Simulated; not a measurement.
**The platinum atom (triplet): density functionals in def2-SVPD**

What do functionals of several rungs give for the platinum atom (triplet)?

The runs use an electronic-structure code, Gaussian basis; def2-SVPD, all electrons in the functionals, frozen cores in the correlation of double hybrids and RPA.

Plan: SPW92, PBE, BLYP, revPBE, r2SCAN, B97M-V, PBE0, B3LYP, r2SCANh, r2SCAN0, BHLYP, CAM-B3LYP, wB97X-V, wB97M-V, HSE06, B2PLYP, PBE-QIDH.

2 further runs of the same task are left out: 2 that didn't finish.

## 1. The atom

A free atom, in its lowest state of this spin that the program finds. No spin-orbit coupling is included. Elements past krypton take def2 core potentials.

1 atom, charge 0, spin multiplicity 3.

No dispersion term is added; B97M-V, wB97X-V, wB97M-V hold VV10 nonlocal correlation. B3LYP takes the VWN-RPA correlation. HSE06 is the plane-wave form.

## 2. SPW92 (unrestricted)

The input, in.yaml:

```yaml
crystal:
  periodic: [false, false, false]
  atoms:
    - {symbol: Pt, position_ang: [0.000000, 0.000000, 0.000000]}
basis:
  gaussian: {orbitals: def2-SVPD}
magnetization: {spin_polarized: true, initial_magnetization: 2}
hamiltonian: {xc: {name: SPW92}}
```

Command:

```console
dft run in.yaml --threads 1 --pin off --events-out ev --progress --plain --max-ram 2393MiB
```

The program printed:

```text
Functional definition: SPW92
  name "SPW92"
  cite "Dirac, Proc. Camb. Phil. Soc. 26, 376 (1930) doi:10.1017/S0305004100016108"
  cite "Slater, Phys. Rev. 81, 385 (1951) doi:10.1103/PhysRev.81.385"
  cite "Perdew & Wang, Phys. Rev. B 45, 13244 (1992) doi:10.1103/PhysRevB.45.13244"
  exchange = slater_x
  correlation = pw_c
323 factors; their error is unknown
mean field evaluation 1: about -3238.9249 eV, gradient 1.3e1 eV
mean field evaluation 2: about -3233.3324 eV, gradient 3.3e1 eV
mean field evaluation 4: about -3239.6488 eV, gradient 5.1e0 eV
mean field evaluation 8: about -3239.7151 eV, gradient 3.5e0 eV
mean field evaluation 16: about -3239.7947 eV, gradient 1.4e-2 eV
mean field evaluation 32: about -3239.7947 eV, gradient 3.0e-4 eV
mean field evaluation 64: about -3238.2521 eV, gradient 1.2e1 eV
mean field evaluation 96: about -3239.1254 eV, gradient 8.1e0 eV
mean field evaluation 128: about -3239.7947 eV, gradient 1.8e-6 eV
mean field -3239.79467469 eV, -119.0602582833 hartree, gradient 2.0e-6 eV, S^2 2.000156; 10 other end points of the search recorded, 0 dependent functions left out
reference -3239.79470038 eV, -119.0602592271 hartree; 10, 8 occupied and 25, 27 virtual orbitals, 323 factors
Total energy: -3239.79470038 eV, -119.0602592271 hartree
```

It took 1 s on 1 thread of Intel Xeon 6975P-C, shared host.

From the report: ⟨S²⟩ of the determinant 2.000 (pure triplet: 2.00).

## 3. PBE (unrestricted)

in.yaml, as its differences from that of step 2:

```diff
@@ -7,2 +7,3 @@
 magnetization: {spin_polarized: true, initial_magnetization: 2}
-hamiltonian: {xc: {name: SPW92}}
+hamiltonian: {xc: {name: PBE}}
+output: {orbitals: {seedname: orbitals}}
```

Same command.

The program printed (excerpt; [...] marks lines left out):

```text
Functional definition: PBE
  name "PBE"
  cite "Perdew, Burke & Ernzerhof, Phys. Rev. Lett. 77, 3865 (1996) doi:10.1103/PhysRevLett.77.3865"
  parent pbe
[...]
323 factors; their error is unknown
[...]
mean field -3246.23094503 eV, -119.2967868553 hartree, gradient 4.6e-6 eV, S^2 2.000443; 11 other end points of the search recorded, 0 dependent functions left out
reference -3246.23097770 eV, -119.2967880563 hartree; 10, 8 occupied and 25, 27 virtual orbitals, 323 factors
Total energy: -3246.23097770 eV, -119.2967880563 hartree
```

Wall time 4.5 s (1 thread of Intel Xeon 6975P-C, shared host).

From the report: ⟨S²⟩ of the determinant 2.000 (pure triplet: 2.00).

## 4. BLYP (unrestricted)

in.yaml, as its differences from that of step 3:

```diff
@@ -7,3 +7,2 @@
 magnetization: {spin_polarized: true, initial_magnetization: 2}
-hamiltonian: {xc: {name: PBE}}
-output: {orbitals: {seedname: orbitals}}
+hamiltonian: {xc: {name: BLYP}}
```

The command is unchanged.

The program printed (excerpt; [...] marks lines left out):

```text
Functional definition: BLYP
  name "BLYP"
  cite "Becke, Phys. Rev. A 38, 3098 (1988) doi:10.1103/PhysRevA.38.3098"
  cite "Lee, Yang & Parr, Phys. Rev. B 37, 785 (1988) doi:10.1103/PhysRevB.37.785"
[...]
323 factors; their error is unknown
[...]
mean field -3244.94919630 eV, -119.2496834583 hartree, gradient 9.5e-7 eV, S^2 2.000225; 9 other end points of the search recorded, 0 dependent functions left out
reference -3244.94940364 eV, -119.2496910780 hartree; 10, 8 occupied and 25, 27 virtual orbitals, 323 factors
Total energy: -3244.94940364 eV, -119.2496910780 hartree
```

Run time: 2.5 s. Hardware: 1 thread of Intel Xeon 6975P-C, shared host.

From the report: ⟨S²⟩ of the determinant 2.000 (pure triplet: 2.00).

## 5. revPBE (unrestricted)

in.yaml, as its differences from that of step 4:

```diff
@@ -7,2 +7,2 @@
 magnetization: {spin_polarized: true, initial_magnetization: 2}
-hamiltonian: {xc: {name: BLYP}}
+hamiltonian: {xc: {name: revPBE}}
```

Launched as before.

The program printed (excerpt; [...] marks lines left out):

```text
Functional definition: revPBE
  name "revPBE"
  cite "Zhang & Yang, Phys. Rev. Lett. 80, 890 (1998) doi:10.1103/PhysRevLett.80.890"
  cite "Perdew, Burke & Ernzerhof, Phys. Rev. Lett. 77, 3865 (1996) doi:10.1103/PhysRevLett.77.3865"
[...]
323 factors; their error is unknown
[...]
mean field -3247.56748122 eV, -119.3459036547 hartree, gradient 5.0e-6 eV, S^2 2.000587; 28 other end points of the search recorded, 0 dependent functions left out
reference -3247.56752331 eV, -119.3459052014 hartree; 10, 8 occupied and 25, 27 virtual orbitals, 323 factors
Total energy: -3247.56752331 eV, -119.3459052014 hartree
```

Wall time 9 s (1 thread of Intel Xeon 6975P-C, shared host).

From the report: ⟨S²⟩ of the determinant 2.001 (pure triplet: 2.00).

## 6. r2SCAN (unrestricted)

in.yaml, as its differences from that of step 5:

```diff
@@ -7,2 +7,2 @@
 magnetization: {spin_polarized: true, initial_magnetization: 2}
-hamiltonian: {xc: {name: revPBE}}
+hamiltonian: {xc: {name: r2SCAN}}
```

The command is unchanged.

The program printed (excerpt; [...] marks lines left out):

```text
Functional definition: r2SCAN
  name "r2SCAN"
  cite "Furness, Kaplan, Ning, Perdew & Sun, J. Phys. Chem. Lett. 11, 8208 (2020) doi:10.1021/acs.jpclett.0c02405"
  cite "Furness, Kaplan, Ning, Perdew & Sun, J. Phys. Chem. Lett. 11, 9248 (2020) doi:10.1021/acs.jpclett.0c03077"
  parent r2scan
[...]
323 factors; their error is unknown
[...]
mean field -3246.36044341 eV, -119.3015458332 hartree, gradient 2.2e-6 eV, S^2 2.001437; 12 other end points of the search recorded, 0 dependent functions left out
reference -3246.36045743 eV, -119.3015463483 hartree; 10, 8 occupied and 25, 27 virtual orbitals, 323 factors
Total energy: -3246.36045743 eV, -119.3015463483 hartree
```

It took 11 s on 1 thread of Intel Xeon 6975P-C, shared host.

From the report: ⟨S²⟩ of the determinant 2.001 (pure triplet: 2.00).

## 7. B97M-V (unrestricted)

in.yaml, as its differences from that of step 6:

```diff
@@ -7,2 +7,2 @@
 magnetization: {spin_polarized: true, initial_magnetization: 2}
-hamiltonian: {xc: {name: r2SCAN}}
+hamiltonian: {xc: {name: B97M-V}}
```

Same command.

The program printed (excerpt; [...] marks lines left out):

```text
Functional definition: B97M-V
  name "B97M-V"
  cite "Mardirossian & Head-Gordon, J. Chem. Phys. 142, 074111 (2015) doi:10.1063/1.4907719"
  cite "Becke, J. Chem. Phys. 107, 8554 (1997) doi:10.1063/1.475007"
  cite "Vydrov & Van Voorhis, J. Chem. Phys. 133, 244103 (2010) doi:10.1063/1.3521275"
  # Of w^i u^j: cxij and so on, Table III.
[...]
  gx(w, u) = cx00 + cx01*u + cx02*u^2 + (cx10 + cx11*u)*w
  gss(w, u) = css00 + css02*u^2 + css10*w + (css32*w^3 + css42*w^4)*u^2
  gos(w, u) = cos00 + cos01*u + cos03*u^3 + cos10*w + cos32*w^3*u^2
[...]
      + integral(e_c_pw_mod_opposite_spin*gos(b97_w_opposite, b97_u_opposite)) + vv10(b, c)
323 factors; their error is unknown
[...]
mean field -3244.64423401 eV, -119.2384763011 hartree, gradient 1.0e-6 eV, S^2 2.000570; 9 other end points of the search recorded, 0 dependent functions left out
reference -3244.64427916 eV, -119.2384779603 hartree; 10, 8 occupied and 25, 27 virtual orbitals, 323 factors
Total energy: -3244.64427916 eV, -119.2384779603 hartree
```

It took 32 s on 1 thread of Intel Xeon 6975P-C, shared host.

From the report: ⟨S²⟩ of the determinant 2.001 (pure triplet: 2.00).

## 8. PBE0 (unrestricted)

in.yaml, as its differences from that of step 7:

```diff
@@ -7,2 +7,3 @@
 magnetization: {spin_polarized: true, initial_magnetization: 2}
-hamiltonian: {xc: {name: B97M-V}}
+hamiltonian: {xc: {name: PBE0}}
+output: {orbitals: {seedname: orbitals}}
```

Launched as before.

The program printed (excerpt; [...] marks lines left out):

```text
Functional definition: PBE0
  name "PBE0"
  cite "Adamo & Barone, J. Chem. Phys. 110, 6158 (1999) doi:10.1063/1.478522"
  cite "Perdew, Burke & Ernzerhof, Phys. Rev. Lett. 77, 3865 (1996) doi:10.1103/PhysRevLett.77.3865"
  parent pbe
[...]
225 factors; integrals over basis functions are off by at most 2.4e-4 eV
[...]
mean field -3244.96454952 eV, -119.2502476789 hartree, gradient 2.1e-6 eV, S^2 2.000584; 14 other end points of the search recorded, 0 dependent functions left out
reference -3244.96457482 eV, -119.2502486087 hartree; 10, 8 occupied and 25, 27 virtual orbitals, 225 factors
Total energy: -3244.96457482 eV, -119.2502486087 hartree
```

It took 3.5 s on 1 thread of Intel Xeon 6975P-C, shared host.

From the report: ⟨S²⟩ of the determinant 2.001 (pure triplet: 2.00).

## 9. B3LYP (unrestricted)

in.yaml, as its differences from that of step 8:

```diff
@@ -7,3 +7,2 @@
 magnetization: {spin_polarized: true, initial_magnetization: 2}
-hamiltonian: {xc: {name: PBE0}}
-output: {orbitals: {seedname: orbitals}}
+hamiltonian: {xc: {name: B3LYP}}
```

The command is unchanged.

The program printed (excerpt; [...] marks lines left out):

```text
Functional definition: B3LYP
  name "B3LYP"
  cite "Stephens, Devlin, Chabalowski & Frisch, J. Phys. Chem. 98, 11623 (1994) doi:10.1021/j100096a001"
  cite "Becke, Phys. Rev. A 38, 3098 (1988) doi:10.1103/PhysRevA.38.3098"
  cite "Lee, Yang & Parr, Phys. Rev. B 37, 785 (1988) doi:10.1103/PhysRevB.37.785"
  cite "Vosko, Wilk & Nusair, Can. J. Phys. 58, 1200 (1980) doi:10.1139/p80-159"
[...]
225 factors; integrals over basis functions are off by at most 2.4e-4 eV
[...]
mean field -3246.47886249 eV, -119.3058976540 hartree, gradient 1.7e-6 eV, S^2 2.000300; 4 other end points of the search recorded, 0 dependent functions left out
reference -3246.47901892 eV, -119.3059034028 hartree; 10, 8 occupied and 25, 27 virtual orbitals, 225 factors
Total energy: -3246.47901892 eV, -119.3059034028 hartree
```

Wall time 1.3 s (1 thread of Intel Xeon 6975P-C, shared host).

From the report: ⟨S²⟩ of the determinant 2.000 (pure triplet: 2.00).

## 10. r2SCANh (unrestricted)

in.yaml, as its differences from that of step 9:

```diff
@@ -7,2 +7,2 @@
 magnetization: {spin_polarized: true, initial_magnetization: 2}
-hamiltonian: {xc: {name: B3LYP}}
+hamiltonian: {xc: {name: r2SCANh}}
```

The command is unchanged.

The program printed (excerpt; [...] marks lines left out):

```text
Functional definition: r2SCANh
  name "r2SCANh"
  cite "Bursch, Neugebauer, Ehlert & Grimme, J. Chem. Phys. 156, 134105 (2022) doi:10.1063/5.0086040"
  cite "Furness, Kaplan, Ning, Perdew & Sun, J. Phys. Chem. Lett. 11, 8208 (2020) doi:10.1021/acs.jpclett.0c02405"
  cite "Furness, Kaplan, Ning, Perdew & Sun, J. Phys. Chem. Lett. 11, 9248 (2020) doi:10.1021/acs.jpclett.0c03077"
  parent r2scan
[...]
225 factors; integrals over basis functions are off by at most 2.4e-4 eV
[...]
mean field -3245.74718813 eV, -119.2790091172 hartree, gradient 2.4e-6 eV, S^2 2.001364; 13 other end points of the search recorded, 0 dependent functions left out
reference -3245.74720074 eV, -119.2790095807 hartree; 10, 8 occupied and 25, 27 virtual orbitals, 225 factors
Total energy: -3245.74720074 eV, -119.2790095807 hartree
```

It took 10 s on 1 thread of Intel Xeon 6975P-C, shared host.

From the report: ⟨S²⟩ of the determinant 2.001 (pure triplet: 2.00).

(Continued in part 2 of 2.)
